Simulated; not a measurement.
# LaCu2: energy and pressure over a range of volumes, part 2 of 2

How stiff is LaCu2, and at what volume does the pressure vanish? The cell is scaled evenly, atoms carried along, and solved with LAPW, PAW and all-electron datasets made for the crystal.

DFT LDA; a database cell (COD). «Crystal datasets» are all-electron PAW datasets made for this crystal.

## 9. Volume × 1.02, PAW

File input.yaml:

```yaml
crystal:
  lattice:
    - [4.3747838628, 0.0, 0.0]
    - [-2.1873919314, 3.7886739612, 0.0]
    - [0.0, 0.0, 3.8322126553]
  atoms:
    - { symbol: La, position: [0.0, 0.0, 0.0] }
    - { symbol: Cu, position: [0.3333333333, 0.6666666667, 0.5] }
    - { symbol: Cu, position: [0.6666666667, 0.3333333333, 0.5] }
kpoints:
  mp_grid: { grid: [11, 11, 11] }
scf:
  occupations: { method: fermi_dirac, width: 0.05 }
hamiltonian:
  xc: lda
  pseudopotentials: { kind: paw }
output:
  forces: true
  stress: true
  eigenvalues: true
  efg: { contact_densities: true }
```

On the command line:

```sh
$ dft run input.yaml --threads 1 --pin off --max-ram 4096MiB --backend cpu --events-out ev --progress --plain --runs-dir out
```

What it wrote, cut to the lines that bear on the results:

```text
La: output.efg is read without spin–orbit coupling, which moves field gradients at and beside such atoms by some per cent and up to a factor of two; PAW files take it under magnetization.noncollinear and magnetization.spin_orbit
[...]
Pseudopotentials: kind: paw
Pseudopotential: La, paw, valence charge 11, recommended cutoff 420 eV (normal)
Pseudopotential: Cu, paw, valence charge 19, recommended cutoff 420 eV (normal)
Functional definition: SPW92
[...]
Crystal: 3 atoms, lattice volume = 63.518 Å³
Basis set: ecut = 420 eV, 1267 PW (Γ)
Bands: 30, of which v1, the nominal top of the filled ones, is band 25 counted from 1 (24 counted from 0)
Symmetry: 24 space group operations
Space group: P6/mmm (ITA 191), of the structure as read, at distance tolerance 4.0e-5 Å
k-points: 96 of 1331
[...]
  atom   1  La     0.00000000     0.00000000     0.00000000
  atom   2  Cu    -0.00000000     0.00000000     0.00000000
  atom   3  Cu     0.00000000    -0.00000000     0.00000000
[...]
--- Stress (GPa, compression-positive) ---
       -8.127649      -0.000000       0.000000
        0.000000      -8.127649       0.000000
        0.000000       0.000000      -5.501402
  P = ⅓ Tr σ = -7.2522 GPa (-72.522 kbar)
--- PAW observables at the nuclei: V_zz in 10²¹ V/m², potentials from the cell's mean, atoms counted from 1 ---
  atom   1  La V_zz =    +1.138068   η = 0.0000   by run symmetry: allowed
            electrostatic potential = -9876.643383 V   contact ρ = 2238466.449491 e/Å³
  atom   2  Cu V_zz =    +4.940050   η = 0.0000   by run symmetry: allowed
            electrostatic potential = -3758.851849 V   contact ρ = 146795.257306 e/Å³
  atom   3  Cu V_zz =    +4.940050   η = 0.0000   by run symmetry: allowed
            electrostatic potential = -3758.851849 V   contact ρ = 146795.257306 e/Å³
--- Band table (eV; the first three rows and the last of 96) ---
[...]
```

Run time: 14 s. Hardware: 1 thread of Arm Neoverse V1, shared host; peak memory 0.5 GiB.

Read from it: pressure -7.25 GPa; no gap; Vzz La1 1.14 (η = 0.00), Cu2 4.94 (η = 0.00) (10²¹ V/m²).

## 10. Volume × 1.02, crystal datasets

Changes to input.yaml since step 9:

```diff
@@ -15,3 +15,3 @@
   xc: lda
-  pseudopotentials: { kind: paw }
+  pseudopotentials: { kind: all_electron, datasets: crystal }
 output:
```

On the command line:

```sh
$ dft run input.yaml --threads 1 --pin off --max-ram 4096MiB --backend cpu --events-out ev --progress --plain --runs-dir out
```

What it wrote, cut to the lines that bear on the results:

```text
[...]
band count auto-derived: 30 (N_el = 33.0; filled up to band 17; 21 by the electrons, moments and atoms)
La: output.efg is read without spin–orbit coupling, which moves field gradients at and beside such atoms by some per cent and up to a factor of two; PAW files take it under magnetization.noncollinear and magnetization.spin_orbit
[...]
[... 1 set-up line as earlier in the session ...]
Pseudopotential: La, paw, valence charge 11, recommended cutoff 280 eV (normal), Koelling and Harmon's equation, gaussian nucleus
Pseudopotential: Cu, paw, valence charge 11, recommended cutoff 280 eV (normal), Koelling and Harmon's equation, gaussian nucleus
[... 1 set-up line as earlier in the session ...]
[...]
Crystal: 3 atoms, lattice volume = 63.518 Å³
Basis set: ecut = 280 eV, 653 PW (Γ)
Bands: 30, of which v1, the nominal top of the filled ones, is band 17 counted from 1 (16 counted from 0)
[...]
  atom   2  Cu    -0.00000000    -0.00000000     0.00000000
  atom   3  Cu     0.00000000     0.00000000     0.00000000
[...]
--- Stress (GPa, compression-positive) ---
       -8.117077       0.000000       0.000000
       -0.000000      -8.117077       0.000000
        0.000000       0.000000      -5.489167
  P = ⅓ Tr σ = -7.2411 GPa (-72.411 kbar)
--- PAW observables at the nuclei: V_zz in 10²¹ V/m², potentials from the cell's mean, atoms counted from 1 ---
  atom   1  La V_zz =    +1.149963   η = 0.0000   by run symmetry: allowed
            electrostatic potential = -9871.826656 V   contact ρ = 2237979.369186 e/Å³
  atom   2  Cu V_zz =    +4.993631   η = 0.0000   by run symmetry: allowed
            electrostatic potential = -3755.827211 V   contact ρ = 146864.516224 e/Å³
  atom   3  Cu V_zz =    +4.993631   η = 0.0000   by run symmetry: allowed
            electrostatic potential = -3755.827211 V   contact ρ = 146864.516224 e/Å³
--- Band table (eV; the first three rows and the last of 96) ---
[... band rows left out ...]
[...]
```

Wall time 40 s (1 thread of Arm Neoverse V1, shared host); peak memory 0.8 GiB.

This run gives: pressure -7.24 GPa; no gap; Vzz La1 1.15 (η = 0.00), Cu2 4.99 (η = 0.00) (10²¹ V/m²).

## 11. Volume × 1.06, LAPW

File input.yaml:

```yaml
crystal:
  lattice:
    - [4.4312389135, 0.0, 0.0]
    - [-2.2156194568, 3.8375654693, 0.0]
    - [0.0, 0.0, 3.881666015]
  atoms:
    - { symbol: La, position: [0.0, 0.0, 0.0] }
    - { symbol: Cu, position: [0.3333333333, 0.6666666667, 0.5] }
    - { symbol: Cu, position: [0.6666666667, 0.3333333333, 0.5] }
kpoints:
  mp_grid: { grid: [11, 11, 11] }
  band_path:
    path:
      - [0.0, 0.0, 0.0]
      - [0.5, 0.0, 0.0]
      - [0.3333333333, 0.3333333333, 0.0]
      - [0.0, 0.0, 0.0]
      - [0.0, 0.0, 0.5]
      - [0.5, 0.0, 0.5]
      - [0.3333333333, 0.3333333333, 0.5]
      - [0.0, 0.0, 0.5]
      - [0.5, 0.0, 0.5]
    npoints: 5
scf:
  occupations: { method: fermi_dirac, width: 0.05 }
hamiltonian:
  xc: lda
  pseudopotentials: { kind: all_electron, lapw: { basis_error: 0.001 } }
output:
  forces: true
  stress: true
  eigenvalues: true
```

On the command line:

```sh
$ dft run input.yaml --threads 1 --pin off --max-ram 4096MiB --backend cpu --events-out ev --progress --plain --runs-dir out
```

What it wrote, cut to the lines that bear on the results:

```text
LAPW: plane waves up to 8.787 Å⁻¹, error target 1.0e-3 eV per atom; small_component_spin mean_spin; Cu in spheres of 1.279 Å, 19 of its electrons in bands, Dirac shells []; La in spheres of 1.279 Å, 29 of its electrons in bands, Dirac shells []
[...]
[... 4 set-up lines as earlier in the session ...]
[...]
Crystal: 3 atoms, lattice volume = 66.008 Å³
Basis set: ecut = 294.18566454798986 eV, 767 PW (Γ), exchange–correlation at level 2
Bands: 41, of which v1, the nominal top of the filled ones, is band 34 counted from 1 (33 counted from 0)
[... 2 set-up lines as earlier in the session ...]
k-points: 96 of 1331
[...]
SCF iter   1: F=—  HF=-320867.896006 eV  |F-HF|=—  |Δ(HF+E_count)|=         —  Δρ=7.61e-2  dr2=7.93e0  ethr=1.18e-2  ⟨swp⟩=2.0  Hψ=25656  notcnv=0
[...]
SCF iter  12: F=-320864.483236 eV  HF=-320864.483237 eV  |F-HF|=6.99e-8  |Δ(HF+E_count)|=   2.42e-7  Δρ=5.05e-6  dr2=3.61e-8  ethr=1.05e-9  ⟨swp⟩=2.2  Hψ=11733  notcnv=0
[...]
NSCF: frozen V_eff on 41 k-points
SCF converged after 12 iterations
Free energy (F): -320864.483236 eV
[...]
E sigma→0 (E₀):  -320864.476587 eV
Entropy (-TS):   -0.013300 eV (-4.433 meV/atom)
Fermi energy:    13.305839 eV
[...]
--- Forces (eV/Å), atoms counted from 1 ---
  atom   1  La    -0.00000000     0.00000000     0.00000000
  atom   2  Cu     0.00000000    -0.00000000     0.00000000
  atom   3  Cu    -0.00000000     0.00000000     0.00000000
[...]
--- Stress (GPa, compression-positive) ---
      -10.150749      -0.000000       0.000000
       -0.000000     -10.150749       0.000000
        0.000000       0.000000      -7.120440
  P = ⅓ Tr σ = -9.1406 GPa (-91.406 kbar)
--- Band table (eV; the first three rows and the last of 96) ---
[...]
```

Run time: 1.8 min. Hardware: 1 thread of Arm Neoverse V1, shared host; peak memory 0.7 GiB.

Result: pressure -9.14 GPa; no gap.

## 12. Volume × 1.06, PAW

File input.yaml:

```yaml
crystal:
  lattice:
    - [4.4312389135, 0.0, 0.0]
    - [-2.2156194568, 3.8375654693, 0.0]
    - [0.0, 0.0, 3.881666015]
  atoms:
    - { symbol: La, position: [0.0, 0.0, 0.0] }
    - { symbol: Cu, position: [0.3333333333, 0.6666666667, 0.5] }
    - { symbol: Cu, position: [0.6666666667, 0.3333333333, 0.5] }
kpoints:
  mp_grid: { grid: [11, 11, 11] }
scf:
  occupations: { method: fermi_dirac, width: 0.05 }
hamiltonian:
  xc: lda
  pseudopotentials: { kind: paw }
output:
  forces: true
  stress: true
  eigenvalues: true
  efg: { contact_densities: true }
  write_density: true
  write_potential: true
  elf: true
  volumetric_format: npy
```

On the command line:

```sh
$ dft run input.yaml --threads 1 --pin off --max-ram 4096MiB --backend cpu --events-out ev --progress --plain --runs-dir out
```

What it wrote, cut to the lines that bear on the results:

```text
La: output.efg is read without spin–orbit coupling, which moves field gradients at and beside such atoms by some per cent and up to a factor of two; PAW files take it under magnetization.noncollinear and magnetization.spin_orbit
[...]
[... 4 set-up lines as earlier in the session ...]
[...]
Crystal: 3 atoms, lattice volume = 66.008 Å³
Basis set: ecut = 420 eV, 1315 PW (Γ)
Bands: 30, of which v1, the nominal top of the filled ones, is band 25 counted from 1 (24 counted from 0)
[... 2 set-up lines as earlier in the session ...]
k-points: 96 of 1331
[...]
  atom   1  La     0.00000000    -0.00000000     0.00000000
  atom   2  Cu     0.00000000    -0.00000000     0.00000000
  atom   3  Cu     0.00000000     0.00000000     0.00000000
[...]
--- Stress (GPa, compression-positive) ---
      -10.157650      -0.000000       0.000000
       -0.000000     -10.157650       0.000000
        0.000000       0.000000      -7.133905
  P = ⅓ Tr σ = -9.1497 GPa (-91.497 kbar)
--- PAW observables at the nuclei: V_zz in 10²¹ V/m², potentials from the cell's mean, atoms counted from 1 ---
  atom   1  La V_zz =    +0.538640   η = 0.0000   by run symmetry: allowed
            electrostatic potential = -9875.847248 V   contact ρ = 2238464.578526 e/Å³
  atom   2  Cu V_zz =    +4.621377   η = 0.0000   by run symmetry: allowed
            electrostatic potential = -3758.279911 V   contact ρ = 146793.788068 e/Å³
  atom   3  Cu V_zz =    +4.621377   η = 0.0000   by run symmetry: allowed
            electrostatic potential = -3758.279911 V   contact ρ = 146793.788068 e/Å³
--- Band table (eV; the first three rows and the last of 96) ---
[...]
```

Wall time 23 s (1 thread of Arm Neoverse V1, shared host); peak memory 0.51 GiB.

Read from it: pressure -9.15 GPa; no gap; Vzz La1 0.54 (η = 0.00), Cu2 4.62 (η = 0.00) (10²¹ V/m²).

## 13. Volume × 1.06, crystal datasets

Changes to input.yaml since step 12:

```diff
@@ -15,3 +15,3 @@
   xc: lda
-  pseudopotentials: { kind: paw }
+  pseudopotentials: { kind: all_electron, datasets: crystal }
 output:
@@ -21,5 +21 @@
   efg: { contact_densities: true }
-  write_density: true
-  write_potential: true
-  elf: true
-  volumetric_format: npy
```

On the command line:

```sh
$ dft run input.yaml --threads 1 --pin off --max-ram 4096MiB --backend cpu --events-out ev --progress --plain --runs-dir out
```

What it wrote, cut to the lines that bear on the results:

```text
[...]
band count auto-derived: 30 (N_el = 33.0; filled up to band 17; 21 by the electrons, moments and atoms)
La: output.efg is read without spin–orbit coupling, which moves field gradients at and beside such atoms by some per cent and up to a factor of two; PAW files take it under magnetization.noncollinear and magnetization.spin_orbit
[...]
[... 4 set-up lines as earlier in the session ...]
[...]
Crystal: 3 atoms, lattice volume = 66.008 Å³
Basis set: ecut = 280 eV, 659 PW (Γ)
Bands: 30, of which v1, the nominal top of the filled ones, is band 17 counted from 1 (16 counted from 0)
[...]
  atom   2  Cu     0.00000000     0.00000000     0.00000000
  atom   3  Cu    -0.00000000    -0.00000000     0.00000000
[...]
--- Stress (GPa, compression-positive) ---
      -10.148781      -0.000000       0.000000
       -0.000000     -10.148781       0.000000
        0.000000       0.000000      -7.123253
  P = ⅓ Tr σ = -9.1403 GPa (-91.403 kbar)
--- PAW observables at the nuclei: V_zz in 10²¹ V/m², potentials from the cell's mean, atoms counted from 1 ---
  atom   1  La V_zz =    +0.531950   η = 0.0000   by run symmetry: allowed
            electrostatic potential = -9871.039281 V   contact ρ = 2237977.514818 e/Å³
  atom   2  Cu V_zz =    +4.663755   η = 0.0000   by run symmetry: allowed
            electrostatic potential = -3755.255374 V   contact ρ = 146863.049186 e/Å³
  atom   3  Cu V_zz =    +4.663755   η = 0.0000   by run symmetry: allowed
            electrostatic potential = -3755.255374 V   contact ρ = 146863.049186 e/Å³
--- Band table (eV; the first three rows and the last of 96) ---
[... band rows left out ...]
[...]
```

It took 43 s on 1 thread of Arm Neoverse V1, shared host; peak memory 0.81 GiB.

In short: pressure -9.14 GPa; no gap; Vzz La1 0.53 (η = 0.00), Cu2 4.66 (η = 0.00) (10²¹ V/m²).

## 14. All volumes together

| method | volume (Å³/atom) | F above the lowest (meV/atom) | pressure (GPa) | Vzz La1 (10²¹ V/m²) | Vzz Cu2 (10²¹ V/m²) |
| --- | --- | --- | --- | --- | --- |
| LAPW | 19.927 | 0.0 | -3.43 | – | – |
| LAPW | 20.550 | 17.5 | -5.50 | – | – |
| LAPW | 21.173 | 42.3 | -7.24 | – | – |
| LAPW | 22.003 | 85.0 | -9.14 | – | – |
| PAW | 19.927 | 0.0 | -3.44 | 2.39 | 5.45 |
| PAW | 20.550 | 17.5 | -5.51 | 1.72 | 5.19 |
| PAW | 21.173 | 42.4 | -7.25 | 1.14 | 4.94 |
| PAW | 22.003 | 85.1 | -9.15 | 0.54 | 4.62 |
| crystal datasets | 19.927 | – | -3.43 | 2.41 | 5.51 |
| crystal datasets | 20.550 | – | -5.50 | 1.72 | 5.25 |
| crystal datasets | 21.173 | – | -7.24 | 1.15 | 4.99 |
| crystal datasets | 22.003 | – | -9.14 | 0.53 | 4.66 |

## 15. What came out

This closing draws on all 2 parts.

| quantity | value |
| --- | --- |
| pressure at 19.93 Å³/atom (LAPW) | -3.43 GPa |
| pressure at 22.00 Å³/atom (LAPW) | -9.14 GPa |

**Reading.** Over this range the mean stiffness −dP/dlnV is 58 GPa by LAPW; the pressure keeps one sign, so equilibrium lies outside the range, at a smaller volume. No thermal or zero-point expansion is included. Spin-orbit coupling is left out, though the cell holds La; in elements this heavy it can shift bands and gaps by tenths of an eV.
